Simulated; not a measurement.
# B3Ru2: from a guess to a relaxed structure

The task: take a trial cell of B3Ru2 to zero force and stress.

Computed with an electronic-structure code (DFT PBE, scalar-relativistic, plane waves, PAW, unless a step's input says otherwise).

1 further run of the same task is left out (it didn't finish).

## 1. The system as given

It takes space group P-4m2 (No. 115, tetragonal). Conventional cell: a = 2.851 Å, b = 2.851 Å, c = 5.283 Å, α = 90.00°, β = 90.00°, γ = 90.00°. Around B (site symmetry -4m2) lie 4 Ru at 1.97 Å. Around B (site symmetry 2mm) lie 5 Ru at 1.98 to 2.10 Å. Ru (site symmetry 2mm) is surrounded by 7 B at 1.97 to 2.10 Å.

Structure file:

```cif
data_structure
_symmetry_space_group_name_H-M 'P 1'
_symmetry_Int_Tables_number 1
_cell_length_a 2.8512
_cell_length_b 2.8512
_cell_length_c 5.2834
_cell_angle_alpha 90.000
_cell_angle_beta 90.000
_cell_angle_gamma 90.000
_cell_volume 42.95
loop_
_atom_site_label
_atom_site_type_symbol
_atom_site_fract_x
_atom_site_fract_y
_atom_site_fract_z
_atom_site_occupancy
B1 B 0.00000 0.00000 0.00000 1
B2 B 0.50000 0.00000 0.63162 1
B3 B 0.00000 0.50000 0.36838 1
Ru1 Ru 0.50000 0.00000 0.25601 1
Ru2 Ru 0.00000 0.50000 0.74399 1
```

A structure generator made this guess: species swapped into a database cell of P2Rh3 (P-4m2, No. 115), with Ru on the P sites and B on the Rh sites. The dimensions are guesses.

## 2. A first look at the guess

Contents of input.yaml:

```yaml
crystal:
  lattice:
    - [2.85115937, 0.0, 0.0]
    - [0.0, 2.85115937, 0.0]
    - [0.0, 0.0, 5.28339628]
  atoms:
    - { symbol: B, position: [0.0, 0.0, 0.0] }
    - { symbol: B, position: [0.5, 0.0, 0.63161503] }
    - { symbol: B, position: [0.0, 0.5, 0.36838497] }
    - { symbol: Ru, position: [0.5, 0.0, 0.25600602] }
    - { symbol: Ru, position: [0.0, 0.5, 0.74399398] }
basis:
  ecutwfc: 420
kpoints:
  mp_grid: { grid: [6, 6, 4] }
hamiltonian:
  xc: pbe
scf:
  occupations: { method: gaussian, width: 0.1 }
  lower_state_search: "off"
output:
  forces: true
  stress: true
  eigenvalues: true
```

Launch:

```console
dft run input.yaml --threads 1 --pin off --max-ram 2560MiB --backend cpu --events-out ev --progress --plain --runs-dir out
```

Standard output, cut to the lines that bear on the results:

```text
Warning: RAYON_NUM_THREADS=1 ignored (pool sized by the plan → 1); use --threads N
[...]
Pseudopotentials: kind: paw
Pseudopotential: B, paw, valence charge 3, recommended cutoff 420 eV (normal), B.paw
Pseudopotential: Ru, paw, valence charge 16, recommended cutoff 420 eV (normal), Ru.paw
Functional definition: PBE
[...]
Crystal: 5 atoms, lattice volume = 42.949 Å³
Basis set: ecut = 420 eV, 845 PW (Γ), exchange–correlation on 40×40×72 points (8 copies of the dense FFT grid, shifted against one another)
Bands: 26, of which v1, the nominal top of the filled ones, is band 21 counted from 1 (20 counted from 0)
Symmetry: 8 space group operations
Space group: P-4m2 (ITA 115), of the structure as read, at distance tolerance 3.5e-5 Å
[...]
SCF converged after 6 iterations
Free energy (F): -12221.941204 eV
[...]
E sigma→0 (E₀):  -12221.938406 eV
Entropy (-TS):   -0.005596 eV (-1.119 meV/atom)
Fermi energy:    20.613187 eV
[...]
--- Forces (eV/Å), atoms counted from 1 ---
  atom   1  B      0.00000000     0.00000000     0.00000000
  atom   2  B      0.00000000     0.00000000     0.52613909
  atom   3  B     -0.00000000     0.00000000    -0.52613909
  atom   4  Ru    -0.00000000     0.00000000    -1.57526901
  atom   5  Ru     0.00000000     0.00000000     1.57526901
[...]
--- Stress (GPa, compression-positive) ---
       53.008424       0.000000       0.000000
        0.000000      53.008424       0.000000
       -0.000000       0.000000      87.371821
  P = ⅓ Tr σ = 64.4629 GPa (644.629 kbar)
--- Band table (eV; the first three rows and the last of 30) ---
[... band rows left out ...]
[...]
```

Wall time 5 s (1 thread of Intel Xeon at 2.50GHz (Skylake/Cascade Lake), shared host); peak memory 0.35 GiB.

From the probe: pressure 64.5 GPa, largest force 1.58 eV/Å, gap on this mesh none (metal). A guess like this is first relaxed loosely on the coarse mesh.

## 3. A loose first relaxation

Edit input.yaml of step 2 so:

```diff
@@ -24 +24,6 @@
   eigenvalues: true
+relax:
+  adjacent_minimum: "off"
+  f_tol: 0.04
+  max_steps: 70
+  cell: { stress_tol: 0.4 }
```

Launch:

```console
dft run input.yaml --threads 1 --pin off --max-ram 2560MiB --backend cpu --events-out ev --progress --plain --runs-dir out
```

Standard output:

```text
Warning: RAYON_NUM_THREADS=1 ignored (pool sized by the plan → 1); use --threads N
Engine: dft, x86_64-unknown-linux-gnu
Pseudopotentials: kind: paw
Pseudopotential: B, paw, valence charge 3, recommended cutoff 420 eV (normal), B.paw
Pseudopotential: Ru, paw, valence charge 16, recommended cutoff 420 eV (normal), Ru.paw
Functional definition: PBE
  parameter kappa = 0.804
  parameter beta = 0.06672455060314922
  exchange = pbe_x(kappa = kappa, mu = beta*pi^2/3)
  correlation = pbe_c(beta = beta)
Crystal: 5 atoms, lattice volume = 42.949 Å³
Basis set: ecut = 420 eV, 845 PW (Γ), exchange–correlation on 40×40×72 points (8 copies of the dense FFT grid, shifted against one another)
Bands: 26, of which v1, the nominal top of the filled ones, is band 21 counted from 1 (20 counted from 0)
Symmetry: 8 space group operations
Space group: P-4m2 (ITA 115), of the structure as read, at distance tolerance 3.5e-5 Å
k-points: 30 of 144 (time reversal used)
Non-local potential: B, projectors of the file, l = 0: 2, l = 1: 2, l = 2: 1
Non-local potential: Ru, projectors of the file, l = 0: 3, l = 1: 2, l = 2: 2, l = 3: 1
PAW form: soft (Blöchl's): semilocal exchange-correlation on the pseudo side does not see the compensation charge
PAW one-centre angular grid: B, 110 points (default); XC on 64 Gauss nodes
PAW one-centre angular grid: Ru, 590 points (default); XC on 64 Gauss nodes
Initial density: superposition of atomic densities (neutral atoms: chi_scale 0, normalization atom), corrected by the library's trained network
Initial wavefunctions: pseudopotential atomic-orbital guess
Functional: x = pbe(κ = 0.804, μ = 0.2195149727645171), c = pbe(β = 0.06672455060314922)
SCF iter   1: F=—  HF=-12221.952522 eV  |F-HF|=—  |Δ(HF+E_count)|=         —  Δρ=1.58e-2  dr2=3.11e-2  ethr=1.77e-3  ⟨swp⟩=5.4  Hψ=3281  notcnv=0
preconditioner: auto → Kerker (q_TF=auto, 2.707 Å⁻¹)  [metal: Δε(μ)=0.063 eV  Ē_g=8.530 eV  σ=0.100 eV  W_gap=0.32  n_scr=16 (ndim 8)  ℏωp=28.3 eV  f_vac=0.000  D(μ)=1.21/eV (n_scr^D=6)]
SCF iter   2: F=—  HF=-12221.943523 eV  |F-HF|=—  |Δ(HF+E_count)|=   9.00e-3  Δρ=8.42e-3  dr2=9.61e-3  ethr=7.58e-5  ⟨swp⟩=1.1  Hψ=1022  notcnv=0
SCF iter   3: F=—  HF=-12221.941210 eV  |F-HF|=—  |Δ(HF+E_count)|=   2.31e-3  Δρ=1.02e-3  dr2=4.32e-4  ethr=2.34e-5  ⟨swp⟩=2.4  Hψ=1326  notcnv=0
SCF iter   4: F=—  HF=-12221.941140 eV  |F-HF|=—  |Δ(HF+E_count)|=   6.96e-5  Δρ=2.18e-4  dr2=3.53e-5  ethr=1.05e-6  ⟨swp⟩=2.2  Hψ=1045  notcnv=0
SCF iter   5: F=—  HF=-12221.941204 eV  |F-HF|=—  |Δ(HF+E_count)|=   6.33e-5  Δρ=6.21e-5  dr2=1.82e-6  ethr=8.61e-8  ⟨swp⟩=2.1  Hψ=1010  notcnv=0
SCF iter   6: F=-12221.941204 eV  HF=-12221.941204 eV  |F-HF|=2.42e-8  |Δ(HF+E_count)|=   4.29e-8  Δρ=1.29e-5  dr2=6.60e-8  ethr=2.44e-10  ⟨swp⟩=7.2  Hψ=3683  notcnv=0
SCF 1 converged in 6 iterations: F = -12221.941204 eV  dr2 = 6.60e-8
relax step   1: F+E_penalty+E_count = -12221.94120376 eV  Δ(F+E_penalty+E_count) = +0.000e0 eV  max|allowed force component| = 1.575e0 eV/Å  Δτ_max = 0.0000 Å  P = +64.463 GPa  Ω = 42.949 Å³  (6 SCF iters, dr2 threshold 1.00e-7 eV, accepted)
Crystal: 5 atoms, lattice volume = 47.467 Å³
Basis set: ecut = 420 eV, 919 PW (Γ), exchange–correlation on 40×40×72 points (8 copies of the dense FFT grid, shifted against one another)
Initial density: handed on by an earlier stage of this run
Initial wavefunctions: those handed on with the density
iter 1 solved again at ethr=9.77e-4 eV; its pass at ethr=3.10e-3 eV (dr2=4.01e-1 eV) is discarded
SCF iter   1: F=—  HF=-12223.339263 eV  |F-HF|=—  |Δ(HF+E_count)|=         —  Δρ=2.47e-2  dr2=4.05e-1  ethr=9.77e-4  ⟨swp⟩=1.0  Hψ=4325  notcnv=0
preconditioner: auto → none  [insulator: Δε(μ)=0.125 eV  Ē_g=7.778 eV  σ=0.100 eV  W_gap=0.62  n_scr=16 (ndim 8)  ℏωp=26.9 eV  f_vac=0.000  D(μ)=1.29/eV (n_scr^D=6)  ε∞_Penn≈13.0]
SCF iter   2: F=—  HF=-12223.259579 eV  |F-HF|=—  |Δ(HF+E_count)|=   7.97e-2  Δρ=7.42e-3  dr2=3.00e-2  ethr=9.77e-4  ⟨swp⟩=2.0  Hψ=1194  notcnv=0
SCF iter   3: F=—  HF=-12223.253918 eV  |F-HF|=—  |Δ(HF+E_count)|=   5.66e-3  Δρ=2.69e-3  dr2=1.07e-2  ethr=7.32e-5  ⟨swp⟩=2.2  Hψ=1231  notcnv=0
SCF iter   4: F=—  HF=-12223.252220 eV  |F-HF|=—  |Δ(HF+E_count)|=   1.70e-3  Δρ=8.54e-4  dr2=1.92e-4  ethr=2.61e-5  ⟨swp⟩=2.0  Hψ=1063  notcnv=0
SCF iter   5: F=—  HF=-12223.252158 eV  |F-HF|=—  |Δ(HF+E_count)|=   6.20e-5  Δρ=1.95e-4  dr2=5.60e-6  ethr=4.68e-7  ⟨swp⟩=2.1  Hψ=1265  notcnv=0
SCF iter   6: F=-12223.252162 eV  HF=-12223.252162 eV  |F-HF|=6.13e-8  |Δ(HF+E_count)|=   4.19e-6  Δρ=2.67e-5  dr2=1.02e-7  ethr=1.22e-9  ⟨swp⟩=7.1  Hψ=3543  notcnv=0
SCF 2 converged in 6 iterations: F = -12223.252162 eV  dr2 = 1.02e-7
relax step   2: F+E_penalty+E_count = -12223.25216240 eV  Δ(F+E_penalty+E_count) = -1.311e0 eV  max|allowed force component| = 6.168e-1 eV/Å  Δτ_max = 0.0164 Å  P = +21.457 GPa  Ω = 47.467 Å³  energy of the carried Pulay correction = -6.501e-3 eV  (6 SCF iters, dr2 threshold 5.00e-7 eV, accepted)
Crystal: 5 atoms, lattice volume = 49.727 Å³
Basis set: ecut = 420 eV, 943 PW (Γ), exchange–correlation on 40×40×72 points (8 copies of the dense FFT grid, shifted against one another)
iter 1 solved again at ethr=2.85e-4 eV; its pass at ethr=3.10e-3 eV (dr2=1.17e-1 eV) is discarded
SCF iter   1: F=—  HF=-12223.672092 eV  |F-HF|=—  |Δ(HF+E_count)|=         —  Δρ=1.38e-2  dr2=1.21e-1  ethr=2.85e-4  ⟨swp⟩=1.0  Hψ=4118  notcnv=0
preconditioner: auto → Kerker (q_TF=auto, 2.642 Å⁻¹)  [metal: Δε(μ)=0.038 eV  Ē_g=7.429 eV  σ=0.100 eV  W_gap=0.21  n_scr=16 (ndim 8)  ℏωp=26.3 eV  f_vac=0.000  D(μ)=2.26/eV (n_scr^D=16)]
SCF iter   2: F=—  HF=-12223.652841 eV  |F-HF|=—  |Δ(HF+E_count)|=   1.93e-2  Δρ=6.95e-3  dr2=2.86e-2  ethr=2.85e-4  ⟨swp⟩=1.0  Hψ=780  notcnv=0
SCF iter   3: F=—  HF=-12223.646384 eV  |F-HF|=—  |Δ(HF+E_count)|=   6.46e-3  Δρ=1.07e-3  dr2=4.99e-4  ethr=6.97e-5  ⟨swp⟩=2.3  Hψ=1058  notcnv=0
SCF iter   4: F=—  HF=-12223.646048 eV  |F-HF|=—  |Δ(HF+E_count)|=   3.36e-4  Δρ=1.66e-4  dr2=1.04e-5  ethr=1.22e-6  ⟨swp⟩=2.1  Hψ=1359  notcnv=0
SCF iter   5: F=—  HF=-12223.646049 eV  |F-HF|=—  |Δ(HF+E_count)|=   4.54e-7  Δρ=4.93e-5  dr2=1.20e-6  ethr=2.55e-8  ⟨swp⟩=2.0  Hψ=1148  notcnv=0
SCF iter   6: F=-12223.646049 eV  HF=-12223.646049 eV  |F-HF|=4.18e-8  |Δ(HF+E_count)|=   1.39e-7  Δρ=1.37e-5  dr2=9.21e-8  ethr=1.22e-9  ⟨swp⟩=5.1  Hψ=3338  notcnv=0
SCF 3 converged in 6 iterations: F = -12223.646049 eV  dr2 = 9.21e-8
relax step   3: F+E_penalty+E_count = -12223.64604853 eV  Δ(F+E_penalty+E_count) = -3.939e-1 eV  max|allowed force component| = 2.865e-1 eV/Å  Δτ_max = 0.0420 Å  P = +5.568 GPa  Ω = 49.727 Å³  energy of the carried Pulay correction = -9.517e-3 eV  (6 SCF iters, dr2 threshold 5.00e-7 eV, accepted)
[... from here on, the SCF cycles and remarks between the steps are left out ...]
relax step   4: F+E_penalty+E_count = -12223.83639722 eV  Δ(F+E_penalty+E_count) = -1.903e-1 eV  max|allowed force component| = 7.428e-2 eV/Å  Δτ_max = 0.0686 Å  P = +1.690 GPa  Ω = 50.008 Å³  energy of the carried Pulay correction = -9.882e-3 eV  (6 SCF iters, dr2 threshold 5.00e-7 eV, accepted)
relax step   5: F+E_penalty+E_count = -12223.85272899 eV  Δ(F+E_penalty+E_count) = -1.633e-2 eV  max|allowed force component| = 9.846e-2 eV/Å  Δτ_max = 0.0273 Å  P = +0.037 GPa  Ω = 50.105 Å³  energy of the carried Pulay correction = -1.001e-2 eV  (6 SCF iters, dr2 threshold 5.00e-7 eV, accepted)
relax step   6: F+E_penalty+E_count = -12223.85327151 eV  Δ(F+E_penalty+E_count) = -5.425e-4 eV  max|allowed force component| = 4.147e-2 eV/Å  Δτ_max = 0.0027 Å  P = -0.005 GPa  Ω = 50.104 Å³  energy of the carried Pulay correction = -1.001e-2 eV  (6 SCF iters, dr2 threshold 5.00e-7 eV, accepted)
relax step   7: F+E_penalty+E_count = -12223.85335704 eV  Δ(F+E_penalty+E_count) = -8.553e-5 eV  max|allowed force component| = 1.037e-3 eV/Å  Δτ_max = 0.0016 Å  P = +0.037 GPa  Ω = 50.102 Å³  energy of the carried Pulay correction = -1.000e-2 eV  (6 SCF iters, dr2 threshold 1.07e-7 eV, accepted)
relax step   8: F+E_penalty+E_count = -12223.90368209 eV  Δ(F+E_penalty+E_count) = -5.033e-2 eV  max|allowed force component| = 2.318e-2 eV/Å  Δτ_max = 0.0000 Å  P = +1.350 GPa  Ω = 50.102 Å³  stress off target by 3.33e0 GPa  SCF on the basis re-selected at this cell (its energy is not comparable with the rows above)  (6 SCF iters)
relax step   9: F+E_penalty+E_count = -12223.90941399 eV  Δ(F+E_penalty+E_count) = -5.732e-3 eV  max|allowed force component| = 6.496e-3 eV/Å  Δτ_max = 0.0126 Å  P = -0.678 GPa  Ω = 50.431 Å³  energy of the carried Pulay correction = -3.825e-4 eV  (6 SCF iters, dr2 threshold 5.00e-7 eV, accepted)
relax step  10: F+E_penalty+E_count = -12223.90961152 eV  Δ(F+E_penalty+E_count) = -1.975e-4 eV  max|allowed force component| = 2.715e-2 eV/Å  Δτ_max = 0.0078 Å  P = +0.445 GPa  Ω = 50.179 Å³  energy of the carried Pulay correction = -9.360e-5 eV  (6 SCF iters, dr2 threshold 5.00e-7 eV, rejected (line search))
relax step  11: F+E_penalty+E_count = -12223.90989576 eV  Δ(F+E_penalty+E_count) = -4.818e-4 eV  max|allowed force component| = 2.565e-3 eV/Å  Δτ_max = 0.0016 Å  P = +0.028 GPa  Ω = 50.284 Å³  energy of the carried Pulay correction = -2.126e-4 eV  (6 SCF iters, accepted)
iter 1 solved again at ethr=4.35e-8 eV; its pass at ethr=3.10e-3 eV (dr2=1.78e-5 eV) is discarded
SCF iter   1: F=—  HF=-12223.910035 eV  |F-HF|=—  |Δ(HF+E_count)|=         —  Δρ=3.89e-5  dr2=1.03e-7  ethr=4.35e-8  ⟨swp⟩=3.5  Hψ=5550  notcnv=0
preconditioner: auto → Kerker (q_TF=auto, 2.637 Å⁻¹)  [metal: Δε(μ)=0.037 eV  Ē_g=7.340 eV  σ=0.100 eV  W_gap=0.21  n_scr=16 (ndim 8)  ℏωp=26.2 eV  f_vac=0.000  D(μ)=2.83/eV (n_scr^D=30)]
SCF iter   2: F=—  HF=-12223.910117 eV  |F-HF|=—  |Δ(HF+E_count)|=   8.19e-5  Δρ=1.98e-5  dr2=2.43e-8  ethr=2.50e-10  ⟨swp⟩=2.2  Hψ=1262  notcnv=0
iter 3 did not close the SCF: its close was put off for the readings that it lacked (scf_convergence_deferred on its scf_iter line)
SCF iter   3: F=-12223.910117 eV  HF=-12223.910117 eV  |F-HF|=6.98e-10  |Δ(HF+E_count)|=   9.50e-8  Δρ=1.88e-6  dr2=4.19e-10  ethr=5.92e-11  ⟨swp⟩=2.2  Hψ=1213  notcnv=0
iter 4 did not close the SCF: its close was put off for the readings that it lacked (scf_convergence_deferred on its scf_iter line)
SCF iter   4: F=-12223.910117 eV  HF=-12223.910117 eV  |F-HF|=1.27e-11  |Δ(HF+E_count)|=  7.82e-10  Δρ=2.24e-7  dr2=3.13e-11  ethr=1.02e-12  ⟨swp⟩=2.4  Hψ=1340  notcnv=0
iter 5 did not close the SCF: its close was put off for the readings that it lacked (scf_convergence_deferred on its scf_iter line)
SCF iter   5: F=-12223.910117 eV  HF=-12223.910117 eV  |F-HF|=7.28e-12  |Δ(HF+E_count)|=  1.82e-12  Δρ=7.03e-8  dr2=4.15e-12  ethr=1.00e-12  ⟨swp⟩=1.0  Hψ=780  notcnv=0
iter 6 did not close the SCF: its close was put off for the readings that it lacked (scf_convergence_deferred on its scf_iter line)
SCF iter   6: F=-12223.910117 eV  HF=-12223.910117 eV  |F-HF|=3.64e-12  |Δ(HF+E_count)|=    0.00e0  Δρ=2.24e-8  dr2=2.84e-13  ethr=1.00e-12  ⟨swp⟩=1.0  Hψ=780  notcnv=0
SCF iter   7: F=-12223.910117 eV  HF=-12223.910117 eV  |F-HF|=1.82e-12  |Δ(HF+E_count)|=    0.00e0  Δρ=5.45e-9  dr2=1.20e-14  ethr=1.00e-12  ⟨swp⟩=1.3  Hψ=1691  notcnv=0
SCF 12 converged in 7 iterations: F = -12223.910117 eV  dr2 = 1.20e-14
relax step  12: F+E_penalty+E_count = -12223.91011717 eV  Δ(F+E_penalty+E_count) = -2.214e-4 eV  max|allowed force component| = 2.619e-3 eV/Å  Δτ_max = 0.0000 Å  P = +0.026 GPa  Ω = 50.284 Å³  stress off target by 3.60e-2 GPa  SCF on the basis re-selected at this cell (its energy is not comparable with the rows above)  (7 SCF iters)
basis re-selected at this cell: Δ(F+E_penalty+E_count) = -2.214e-4 eV, ΔP = -0.002 GPa vs the last step (what re-selecting the basis moved, of the pressure what is left beyond the Pulay correction that the steps carried, after the strain that the cell walked since its last selection, with what the two solves' SCF thresholds leave and, on support functions, any second-order correction that the steps lacked; it is no measure of the basis error at this ecutwfc). This SCF's stress stands 3.60e-2 GPa from its target on what of the cell is left free (relax.cell.stress_tol is 4.00e-1 GPa) and its largest allowed force component is 2.62e-3 eV/Å (relax.f_tol is 4.00e-2 eV/Å): within both
SCF converged after 7 iterations
Free energy (F): -12223.910117 eV
Harris-Foulkes:  -12223.910117 eV  (|F-HF|=1.82e-12)
Internal energy: -12223.895962 eV  (E = F + TS)
E sigma→0 (E₀):  -12223.903040 eV
Entropy (-TS):   -0.014155 eV (-2.831 meV/atom)
Fermi energy:    16.475910 eV
--- Per-component energies (eV) ---
  E_band       = -225.374822
  E_kinetic    = 1169.952186
  E_local      = -3416.294258  (includes V_loc(G=0)·N_el)
  E_nonlocal   = 722.862402
  E_hartree    = 1171.046040
  E_xc         = -476.802345
  E_vxc        = -592.170104  (∫ρ·V_xc dr)
  E_paw        = -7157.419712  (= ΣΔE_a)
  E_vpaw       = -451.816769  (= ΣTr[D̂ρ^β])
  E_aug_tail   = -0.000362  (compensation charges beyond the density's cutoff)
  E_ewald      = -4237.239913
  E_smearing   = -0.014155  (= −TS)
  E_closure    = -0.000000  (closes the sum)
  Σ components = -12223.910117   (vs F -12223.910117, Δ=0.00e0)
--- Forces (eV/Å), atoms counted from 1 ---
  atom   1  B     -0.00000000     0.00000000    -0.00000000
  atom   2  B      0.00000000    -0.00000000    -0.00221983
  atom   3  B     -0.00000000     0.00000000     0.00221983
  atom   4  Ru    -0.00000000     0.00000000     0.00261937
  atom   5  Ru     0.00000000    -0.00000000    -0.00261937
  max |Σ_I F_I| component: 8.59e-17 eV/Å
--- Stress (GPa, compression-positive) ---
        0.036038       0.000000      -0.000000
        0.000000       0.036038       0.000000
       -0.000000       0.000000       0.006650
  P = ⅓ Tr σ = 0.0262 GPa (0.262 kbar)
--- Band table (eV; the first three rows and the last of 30) ---
  k-point 0: bands = ["-56.0032", "-56.0005", "-26.0767", "-26.0192", "-25.9985", "-25.9985", "-25.7871", "-25.7871", "4.6187", "8.2509", "8.4976", "11.2458", "12.1387", "12.3459", "13.4859", "13.4859", "15.3763", "15.7083", "15.7083", "16.5778", "16.6847", "18.5973", "18.6252", "18.6252", "23.1727", "23.1727"]
  k-point 1: bands = ["-56.0028", "-56.0009", "-26.0684", "-26.0275", "-25.9985", "-25.9985", "-25.7872", "-25.7872", "4.7888", "7.2674", "9.4505", "10.9751", "12.0755", "12.4452", "13.6409", "13.6409", "15.2534", "15.2534", "15.9163", "16.5929", "16.6692", "18.2939", "19.3545", "19.3545", "22.4174", "22.4174"]
  k-point 2: bands = ["-56.0019", "-56.0018", "-26.0506", "-26.0454", "-25.9984", "-25.9984", "-25.7872", "-25.7872", "5.0215", "6.6917", "10.2397", "10.4061", "12.0450", "12.5035", "13.8845", "13.8845", "14.7818", "14.7818", "16.6233", "16.6384", "17.1576", "17.2273", "20.4868", "20.4868", "21.2833", "21.2833"]
  k-point 29: bands = ["-55.9390", "-55.9390", "-26.3242", "-26.3211", "-26.0888", "-26.0862", "-25.9686", "-25.9686", "9.0792", "9.0792", "10.0438", "10.4143", "10.4368", "12.2801", "12.2801", "13.4053", "14.5780", "15.9883", "17.2594", "17.2594", "18.1599", "18.1599", "18.2100", "18.3579", "19.8326", "19.8326"]
--- Relaxed structure (10 steps of the walk, 9 accepted, 2 SCFs on fresh bases) ---
  F+E_penalty+E_count = -12223.91011717 eV   max|allowed force component| = 2.619e-3 eV/Å   (the final SCF, on the basis selected at the relaxed cell)
  cell:  # Å, volume = 50.2842 Å³
    - [2.834963499306284, 6.271959511734615e-34, 1.3327913962436056e-33]
    - [6.271959511734615e-34, 2.834963499306284, 0.0]
    - [2.469754998272675e-33, 0.0, 6.256572559210282]
  atoms:
    - { symbol: B, position: [2.7695094336265286e-34, 8.160153909395906e-84, -3.9400189969702006e-19] }
    - { symbol: B, position: [0.5000000000000001, 1.1547196273015495e-67, 0.5991207647183776] }
    - { symbol: B, position: [-2.29666635959273e-34, 0.5000000000000001, 0.4008792352816223] }
    - { symbol: Ru, position: [0.5000000000000001, 4.800767078809568e-68, 0.24908550746752692] }
    - { symbol: Ru, position: [6.146959962439366e-34, 0.5000000000000001, 0.7509144925324729] }
```

Run time: 86 s. Hardware: 1 thread of Intel Xeon at 2.50GHz (Skylake/Cascade Lake), shared host; peak memory 0.38 GiB.

The steps of the relaxation:

| step | E - E(step 1) (eV/cell) | largest force component (eV/Å) | pressure (GPa) | volume (Å³) |
| --- | --- | --- | --- | --- |
| 1 | 0.0000 | 1.5753 | 64.46 | 42.95 |
| 2 | -1.3110 | 0.6168 | 21.46 | 47.47 |
| 3 | -1.7048 | 0.2865 | 5.57 | 49.73 |
| 4 | -1.8952 | 0.0743 | 1.69 | 50.01 |
| 5 | -1.9115 | 0.0985 | 0.04 | 50.11 |
| 6 | -1.9121 | 0.0415 | -0.01 | 50.10 |
| 7 | -1.9122 | 0.0010 | 0.04 | 50.10 |
| 8 | -1.9625 | 0.0232 | 1.35 | 50.10 |
| 9 | -1.9682 | 0.0065 | -0.68 | 50.43 |
| 10 | -1.9684 | 0.0271 | 0.44 | 50.18 |
| 11 | -1.9687 | 0.0026 | 0.03 | 50.28 |
| 12 | -1.9689 | 0.0026 | 0.03 | 50.28 |

Step 1 is the start. Steps 8, 12 each repeat the geometry before them on a plane-wave basis chosen anew, so the energy can jump there without any move. Step 10 was tried and not accepted.

|  | before | after | change |
| --- | --- | --- | --- |
| a (Å) | 2.851 | 2.835 | -0.6 % |
| b (Å) | 2.851 | 2.835 | -0.6 % |
| c (Å) | 5.283 | 6.257 | +18.4 % |
| volume (Å³/atom) | 8.59 | 10.06 | +17.1 % |
| shortest distance (Å) | 1.965 | 2.107 | +7.2 % |
| space group (0.01 Å) | P-4m2 | P-4m2 | same |

Forces and stress were held to the start's 8 operations: a distortion of lower symmetry was not tested.

[end of part 1 of 3]
